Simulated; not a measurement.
# MgAl2S4: Ti on a Al site

What does Ti on a Al site do to the electrons of MgAl2S4? The defect is relaxed in a supercell and its densities are compared with the perfect crystal's.

Method: DFT PBE, scalar-relativistic, plane waves, PAW.

## Step 1: The system as given

It takes space group R-3m (No. 166, trigonal). The conventional cell has a = 3.715 Å, b = 3.715 Å, c = 38.883 Å, α = 90.00°, β = 90.00°, γ = 120.00°. Around Mg (site symmetry -3m) lie 6 S at 2.55 Å. Al (site symmetry 3m) has 4 S at 2.17 to 2.35 Å as nearest neighbours. S (site symmetry 3m) is surrounded by 3 Al at 2.35 Å. Around S (site symmetry 3m) lie 1 Al at 2.17 Å and 3 Mg at 2.55 Å.

Structure file:

```cif
data_structure
_symmetry_space_group_name_H-M 'R-3m:H'
_symmetry_Int_Tables_number 166
_cell_length_a 3.7152
_cell_length_b 3.7152
_cell_length_c 38.8834
_cell_angle_alpha 90.000
_cell_angle_beta 90.000
_cell_angle_gamma 120.000
_cell_volume 464.80
loop_
_atom_site_label
_atom_site_type_symbol
_atom_site_symmetry_multiplicity
_atom_site_Wyckoff_symbol
_atom_site_fract_x
_atom_site_fract_y
_atom_site_fract_z
_atom_site_occupancy
Mg1 Mg 3 a 0.00000 0.00000 0.00000 1
Al1 Al 6 c 0.00000 0.00000 0.24200 1
S1 S 6 c 0.00000 0.00000 0.11622 1
S2 S 6 c 0.00000 0.00000 0.29781 1
```

The runs take a perfect supercell of 56 atoms; the defect goes to fractional position (0.181, 0.060, 0.726).

## Step 2: The perfect supercell

Contents of input.yaml:

```yaml
crystal:
  lattice:
    - [3.715232, 6.43497, -1.0e-06]
    - [-11.145696, 6.43497, -1.0e-06]
    - [0.0, -2.14499, 12.961139]
  atoms:
    - { symbol: Mg, position: [0.0, 0.0, 0.0] }
    - { symbol: Mg, position: [0.25, 0.25, 0.0] }
    - { symbol: Mg, position: [0.5, 0.5, 0.0] }
    - { symbol: Mg, position: [0.75, 0.75, 0.0] }
    - { symbol: Mg, position: [0.5, 0.0, 0.0] }
    - { symbol: Mg, position: [0.75, 0.25, 0.0] }
    - { symbol: Mg, position: [0.0, 0.5, 0.0] }
    - { symbol: Mg, position: [0.25, 0.75, 0.0] }
    - { symbol: Al, position: [0.181497, 0.060499, 0.725988] }
    - { symbol: Al, position: [0.431497, 0.310499, 0.725988] }
    - { symbol: Al, position: [0.681497, 0.560499, 0.725988] }
    - { symbol: Al, position: [0.931497, 0.810499, 0.725988] }
    - { symbol: Al, position: [0.681497, 0.060499, 0.725988] }
    - { symbol: Al, position: [0.931497, 0.310499, 0.725988] }
    - { symbol: Al, position: [0.181497, 0.560499, 0.725988] }
    - { symbol: Al, position: [0.431497, 0.810499, 0.725988] }
    - { symbol: Al, position: [0.568503, 0.189501, 0.274012] }
    - { symbol: Al, position: [0.818503, 0.439501, 0.274012] }
    - { symbol: Al, position: [0.068503, 0.689501, 0.274012] }
    - { symbol: Al, position: [0.318503, 0.939501, 0.274012] }
    - { symbol: Al, position: [0.068503, 0.189501, 0.274012] }
    - { symbol: Al, position: [0.318503, 0.439501, 0.274012] }
    - { symbol: Al, position: [0.568503, 0.689501, 0.274012] }
    - { symbol: Al, position: [0.818503, 0.939501, 0.274012] }
    - { symbol: S, position: [0.087168, 0.029056, 0.348672] }
    - { symbol: S, position: [0.337168, 0.279056, 0.348672] }
    - { symbol: S, position: [0.587168, 0.529056, 0.348672] }
    - { symbol: S, position: [0.837168, 0.779056, 0.348672] }
    - { symbol: S, position: [0.587168, 0.029056, 0.348672] }
    - { symbol: S, position: [0.837168, 0.279056, 0.348672] }
    - { symbol: S, position: [0.087168, 0.529056, 0.348672] }
    - { symbol: S, position: [0.337168, 0.779056, 0.348672] }
    - { symbol: S, position: [0.662832, 0.220944, 0.651328] }
    - { symbol: S, position: [0.912832, 0.470944, 0.651328] }
    - { symbol: S, position: [0.162832, 0.720944, 0.651328] }
    - { symbol: S, position: [0.412832, 0.970944, 0.651328] }
    - { symbol: S, position: [0.162832, 0.220944, 0.651328] }
    - { symbol: S, position: [0.412832, 0.470944, 0.651328] }
    - { symbol: S, position: [0.662832, 0.720944, 0.651328] }
    - { symbol: S, position: [0.912832, 0.970944, 0.651328] }
    - { symbol: S, position: [0.223359, 0.074453, 0.893437] }
    - { symbol: S, position: [0.473359, 0.324453, 0.893437] }
    - { symbol: S, position: [0.723359, 0.574453, 0.893437] }
    - { symbol: S, position: [0.973359, 0.824453, 0.893437] }
    - { symbol: S, position: [0.723359, 0.074453, 0.893437] }
    - { symbol: S, position: [0.973359, 0.324453, 0.893437] }
    - { symbol: S, position: [0.223359, 0.574453, 0.893437] }
    - { symbol: S, position: [0.473359, 0.824453, 0.893437] }
    - { symbol: S, position: [0.526641, 0.175547, 0.106563] }
    - { symbol: S, position: [0.776641, 0.425547, 0.106563] }
    - { symbol: S, position: [0.026641, 0.675547, 0.106563] }
    - { symbol: S, position: [0.276641, 0.925547, 0.106563] }
    - { symbol: S, position: [0.026641, 0.175547, 0.106563] }
    - { symbol: S, position: [0.276641, 0.425547, 0.106563] }
    - { symbol: S, position: [0.526641, 0.675547, 0.106563] }
    - { symbol: S, position: [0.776641, 0.925547, 0.106563] }
basis:
  ecutwfc: 420
  fft_grid_basis: typed
kpoints:
  mp_grid: { grid: [2, 1, 1] }
hamiltonian:
  xc: pbe
scf:
  occupations: { method: gaussian, width: 0.05 }
output:
  forces: true
  stress: false
  eigenvalues: true
  bader: false
  write_density: true
  volumetric_format: npy
```

Launch:

```console
$ dft run input.yaml --threads 4 --pin off --max-ram 10240MiB --backend cpu --events-out ev --progress --plain --runs-dir out
```

Standard output, cut to the lines that bear on the results:

```text
Warning: RAYON_NUM_THREADS=4 ignored (pool sized by the plan → 4); use --threads N
[...]
Pseudopotentials: kind: paw
Pseudopotential: Mg, paw, valence charge 10, recommended cutoff 420 eV (normal), Mg.paw
Pseudopotential: Al, paw, valence charge 3, recommended cutoff 420 eV (normal), Al.paw
Pseudopotential: S, paw, valence charge 6, recommended cutoff 420 eV (normal), S.paw
Functional definition: PBE
[...]
Crystal: 56 atoms, lattice volume = 1239.469 Å³
Basis set: ecut = 420 eV, 24235 PW (Γ), exchange–correlation on 100×180×180 points (8 copies of the dense FFT grid, shifted against one another)
Bands: 216, of which v1, the nominal top of the filled ones, is band 160 counted from 1 (159 counted from 0)
Symmetry: 16 space group operations
Space group: R-3m (ITA 166), of the structure as read, at distance tolerance 1.1e-4 Å
k-points: 2
[...]
SCF iter   1: F=—  HF=-52921.926429 eV  |F-HF|=—  |Δ(HF+E_count)|=         —  Δρ=1.30e-3  dr2=9.34e-2  ethr=1.77e-3  ⟨swp⟩=7.0  Hψ=2046  notcnv=0  defer=23
[...]
SCF iter   7: F=-52921.904512 eV  HF=-52921.904511 eV  |F-HF|=1.61e-7  |Δ(HF+E_count)|=   1.64e-6  Δρ=1.87e-6  dr2=6.83e-8  ethr=3.13e-11  ⟨swp⟩=11.0  Hψ=1621  notcnv=0
[...]
SCF converged after 7 iterations
Free energy (F): -52921.904512 eV
[...]
E sigma→0 (E₀):  -52921.904512 eV
Fermi energy:    5.317144 eV
[...]
--- Forces (eV/Å), atoms counted from 1 ---
  atom   1  Mg    -0.00000000    -0.00000000    -0.00000000
  atom   2  Mg     0.00000000     0.00000000    -0.00000000
  atom   3  Mg     0.00000000    -0.00000000     0.00000000
  atom   4  Mg     0.00000000     0.00000000     0.00000000
  atom   5  Mg    -0.00000000    -0.00000000    -0.00000000
  atom   6  Mg     0.00000000     0.00000000     0.00000000
  atom   7  Mg    -0.00000000     0.00000000    -0.00000000
  atom   8  Mg    -0.00000000     0.00000000     0.00000000
[...]
--- Band table (eV) ---
[...]
```

Run time: 11 s. Hardware: 4 threads of Intel Xeon at 2.70GHz, shared host; peak memory 2.8 GiB.

## Step 3: Relaxing the defect cell


input.yaml, as its differences from that of step 2:

```diff
@@ -14,3 +14,3 @@
     - { symbol: Mg, position: [0.25, 0.75, 0.0] }
-    - { symbol: Al, position: [0.181497, 0.060499, 0.725988] }
+    - { symbol: Ti, position: [0.1771033805, 0.056407313, 0.7212676504], spin: 0.5 }
     - { symbol: Al, position: [0.431497, 0.310499, 0.725988] }
@@ -41,8 +41,8 @@
     - { symbol: S, position: [0.162832, 0.720944, 0.651328] }
-    - { symbol: S, position: [0.412832, 0.970944, 0.651328] }
-    - { symbol: S, position: [0.162832, 0.220944, 0.651328] }
+    - { symbol: S, position: [0.412194204, 0.9730198043, 0.6492135615], spin: 0.5 }
+    - { symbol: S, position: [0.1587000115, 0.2191261907, 0.6489834405], spin: 0.5 }
     - { symbol: S, position: [0.412832, 0.470944, 0.651328] }
     - { symbol: S, position: [0.662832, 0.720944, 0.651328] }
-    - { symbol: S, position: [0.912832, 0.970944, 0.651328] }
-    - { symbol: S, position: [0.223359, 0.074453, 0.893437] }
+    - { symbol: S, position: [0.9147715848, 0.9705559764, 0.6497480692], spin: 0.5 }
+    - { symbol: S, position: [0.2287190756, 0.0736562542, 0.8923716102], spin: 0.5 }
     - { symbol: S, position: [0.473359, 0.324453, 0.893437] }
@@ -62,2 +62,4 @@
     - { symbol: S, position: [0.776641, 0.925547, 0.106563] }
+magnetization:
+  spin_polarized: true
 basis:
@@ -74,5 +76,10 @@
   stress: false
-  eigenvalues: true
+  eigenvalues: false
   bader: false
-  write_density: true
+  write_density: false
   volumetric_format: npy
+  populations: true
+relax:
+  adjacent_minimum: "off"
+  max_steps: 30
+  f_tol: 0.05
```

Launch:

```console
$ dft run input.yaml --threads 4 --pin off --max-ram 10240MiB --backend cpu --events-out ev --progress --plain --runs-dir out
```

Standard output:

```text
settings of this run that can trade accuracy for cost: output.eigenvalues: false. Do not mix this run's numbers with those of runs without the same settings; the input reference describes each key
Warning: RAYON_NUM_THREADS=4 ignored (pool sized by the plan → 4); use --threads N
Engine: dft, x86_64-unknown-linux-gnu
[... 2 set-up lines as earlier in the session ...]
Pseudopotential: Ti, paw, valence charge 12, recommended cutoff 420 eV (normal), Ti.paw
[... 3 set-up lines as earlier in the session ...]
  parameter kappa = 0.804
  parameter beta = 0.06672455060314922
  exchange = pbe_x(kappa = kappa, mu = beta*pi^2/3)
  correlation = pbe_c(beta = beta)
Crystal: 56 atoms, lattice volume = 1239.469 Å³
Basis set: ecut = 420 eV, 24235 PW (Γ), exchange–correlation on 100×180×180 points (8 copies of the dense FFT grid, shifted against one another)
Bands: 222, of which v1, the nominal top of the filled ones, is band 165 counted from 1 (164 counted from 0)
Symmetry: 1 space group operations
Space group: P1 (ITA 1), of the structure as read, at distance tolerance 1.1e-4 Å
Magnetic group: BNS 1.1 (UNI 1), of the structure as read, at distance tolerance 1.1e-4 Å
k-points: 2
Non-local potential: Mg, projectors of the file, l = 0: 3, l = 1: 2, l = 2: 1
Non-local potential: Ti, projectors of the file, l = 0: 3, l = 1: 2, l = 2: 3, l = 3: 1
Non-local potential: Al, projectors of the file, l = 0: 2, l = 1: 2, l = 2: 1
Non-local potential: S, projectors of the file, l = 0: 2, l = 1: 2, l = 2: 2
PAW form: soft (Blöchl's): semilocal exchange-correlation on the pseudo side does not see the compensation charge
PAW one-centre angular grid: Mg, 110 points (default); XC on 64 Gauss nodes
PAW one-centre angular grid: Ti, 590 points (default); XC on 64 Gauss nodes
PAW one-centre angular grid: Al, 110 points (default); XC on 64 Gauss nodes
PAW one-centre angular grid: S, 110 points (default); XC on 64 Gauss nodes
Initial density: superposition of atomic densities (chi_scale 0.1, normalization cell, long waves 30 % of neutral atoms (reshape's long-wave potential 1.30 eV rms, cloud 2.65 Å wide))
Starting moments: Σ|m| = 2.5 μB on 5 of 56 sites
Initial wavefunctions: pseudopotential atomic-orbital guess
Functional: x = pbe(κ = 0.804, μ = 0.2195149727645171), c = pbe(β = 0.06672455060314922)
SCF iter   1: F=—  HF=-54896.839246 eV  |F-HF|=—  |Δ(HF+E_count)|=         —  Δρ=2.27e-2 (↑2.27e-2 ↓2.18e-2)  dr2=8.63e1  dr2_m=1.72e-1  M=1.000 μB ∫|m|=1.122 μB  β_m=0.30  ethr=3.10e-3  ⟨swp⟩=6.2  Hψ=3886  notcnv=0  defer=154
Mixer restart at iter 1: flushing history
preconditioner: auto → Resta (q_TF=auto, 2.187 Å⁻¹)  ε∞=3.9  [insulator: Δε(μ)=0.085 eV  Ē_g=9.904 eV  σ=0.050 eV  W_gap=0.77  n_scr=224 (ndim 8)  ℏωp=16.9 eV  f_vac=0.042  D(μ)=6.66/eV (n_scr^D=18)  ε∞_Penn≈3.9]
spin=Collinear: Resta preconditioning applied to the charge; magnetization (m = ρ↑ − ρ↓) channel mixes plain (no charge-response kernel on spin).
SCF iter   2: F=—  HF=-54887.074375 eV  |F-HF|=—  |Δ(HF+E_count)|=    9.76e0  Δρ=1.48e-2 (↑1.48e-2 ↓1.48e-2)  dr2=3.00e1  dr2_m=9.56e-2  M=1.000 μB ∫|m|=1.068 μB  β_m=0.51  ethr=3.10e-3  ⟨swp⟩=3.0  Hψ=1604  notcnv=0  defer=202
preconditioner: auto → Kerker (q_TF=auto, 2.187 Å⁻¹)  [metal: Δε(μ)=0.034 eV  Ē_g=9.921 eV  σ=0.050 eV  W_gap=0.36  n_scr=224 (ndim 8)  ℏωp=16.9 eV  f_vac=0.040  D(μ)=10.09/eV (n_scr^D=40)]
spin=Collinear: Kerker preconditioning applied to the charge; magnetization (m = ρ↑ − ρ↓) channel mixes plain (no charge-response kernel on spin).
SCF iter   3: F=—  HF=-54883.459977 eV  |F-HF|=—  |Δ(HF+E_count)|=    3.61e0  Δρ=5.75e-3 (↑5.25e-3 ↓5.75e-3)  dr2=1.87e0  dr2_m=1.24e-2  M=1.000 μB ∫|m|=1.035 μB  β_m=0.71  ethr=3.10e-3  ⟨swp⟩=3.5  Hψ=1446  notcnv=0  defer=204
[... 132 lines left out ...]
    - { symbol: S, position: [0.8379160142341892, 0.2780499561232316, 0.34733233862374696] }
    - { symbol: S, position: [0.08765327890351006, 0.5289363380206203, 0.3489935561537135] }
    - { symbol: S, position: [0.3376367168755692, 0.7791987845187796, 0.34829180124824927] }
    - { symbol: S, position: [0.6623052797239187, 0.22152104679686277, 0.6527982558394967] }
    - { symbol: S, position: [0.9108584372666229, 0.4733026560736556, 0.6521488106395049] }
    - { symbol: S, position: [0.16229660739132926, 0.7207759287290629, 0.6523270907128947] }
    - { symbol: S, position: [0.41541522116416296, 0.9678614492022111, 0.6525771305893753] }
    - { symbol: S, position: [0.16187172345881384, 0.23047745757068025, 0.6494174990291792] }
    - { symbol: S, position: [0.41349505646189344, 0.4726228833017093, 0.6525455627935133] }
    - { symbol: S, position: [0.6617779370490653, 0.7187400641693868, 0.6522632849426737] }
    - { symbol: S, position: [0.894604797718634, 0.963780307216567, 0.6452082890850509] }
    - { symbol: S, position: [0.2265704138744419, 0.07397686552598322, 0.8885215953072654] }
    - { symbol: S, position: [0.47335580880815453, 0.32471375405850056, 0.893915347137054] }
    - { symbol: S, position: [0.7240788376123307, 0.5741070665581394, 0.894881433192032] }
    - { symbol: S, position: [0.9739031197755028, 0.8248623374237861, 0.893543729784139] }
    - { symbol: S, position: [0.7263051989752747, 0.07425098095230252, 0.8931769398883904] }
    - { symbol: S, position: [0.9745468738989825, 0.32416079804224984, 0.8937627014584266] }
    - { symbol: S, position: [0.2235293814057833, 0.5740992284817152, 0.894078961721248] }
    - { symbol: S, position: [0.47372993445079997, 0.8242956930468793, 0.8943570549847397] }
    - { symbol: S, position: [0.5272985609862686, 0.17501746610002497, 0.10530382918588244] }
    - { symbol: S, position: [0.7774293147920827, 0.42516366540344785, 0.10670521689900549] }
    - { symbol: S, position: [0.027661380859725134, 0.6756641244708779, 0.1067412048389069] }
    - { symbol: S, position: [0.2783974320937452, 0.925901444145935, 0.1054215394847014] }
    - { symbol: S, position: [0.02782988594563621, 0.17511713699440923, 0.10495513434436282] }
    - { symbol: S, position: [0.27758546335376316, 0.4267555768701868, 0.10742009091202957] }
    - { symbol: S, position: [0.527642115076516, 0.6757926700255017, 0.10698705339087834] }
    - { symbol: S, position: [0.7794972149416095, 0.9244735359376015, 0.10777695237325026] }
--- Löwdin populations: 56 sites ---
  site symbol       q [e]    m [muB]
     0     Mg      8.5385     0.0003
     1     Mg      8.5384     0.0000
     2     Mg      8.5337     0.0002
     3     Mg      8.5340     0.0002
     4     Mg      8.5389     0.0001
     5     Mg      8.5344     0.0002
     6     Mg      8.5335     0.0000
     7     Mg      8.5338     0.0001
     8     Ti     11.1225     0.9602
     9     Al      2.3851     0.0103
    10     Al      2.3801     0.0024
    11     Al      2.3891     0.0076
    12     Al      2.4125     0.0288
    13     Al      2.3986     0.0179
    14     Al      2.3721     0.0019
    15     Al      2.3906     0.0215
    16     Al      2.3713     0.0000
    17     Al      2.3731     0.0001
    18     Al      2.3732     0.0001
    19     Al      2.3706    -0.0001
    20     Al      2.3705    -0.0001
    21     Al      2.3720     0.0000
    22     Al      2.3731     0.0000
    23     Al      2.3720     0.0000
    24      S      6.3210     0.0000
    25      S      6.3160     0.0000
    26      S      6.3174    -0.0000
    27      S      6.3161     0.0000
    28      S      6.3153    -0.0000
    29      S      6.3172    -0.0004
    30      S      6.3176     0.0000
    31      S      6.3168    -0.0002
    32      S      6.3251     0.0011
    33      S      6.3177     0.0008
    34      S      6.3192    -0.0002
    35      S      6.3494    -0.0220
    36      S      6.3757    -0.0129
    37      S      6.3202     0.0023
    38      S      6.3177     0.0040
    39      S      6.3875    -0.0042
    40      S      6.7624    -0.0573
    41      S      6.8693     0.0004
    42      S      6.8662    -0.0003
    43      S      6.8660     0.0007
    44      S      6.8686    -0.0010
    45      S      6.8684    -0.0002
    46      S      6.8642    -0.0001
    47      S      6.8666    -0.0009
    48      S      6.8601    -0.0010
    49      S      6.8590    -0.0001
    50      S      6.8589     0.0000
    51      S      6.8596    -0.0012
    52      S      6.8591    -0.0017
    53      S      6.8636     0.0000
    54      S      6.8588    -0.0001
    55      S      6.8676     0.0001
  spilling = 0.008875 (of n_electrons = 329.000000)
settings of this run that can trade accuracy for cost: output.eigenvalues: false. Do not mix this run's numbers with those of runs without the same settings; the input reference describes each key
```

Run time: 3.6 min. Hardware: 4 threads of Intel Xeon at 2.70GHz, shared host; peak memory 4.5 GiB.

```csv
step,energy from step 1 (eV),largest force component (eV/Å)
1,0.000,1.363
2,-0.185,0.360
3,-0.224,0.199
4,-0.211,0.291
5,-0.236,0.038
```

(Continued in part 2 of 2.)
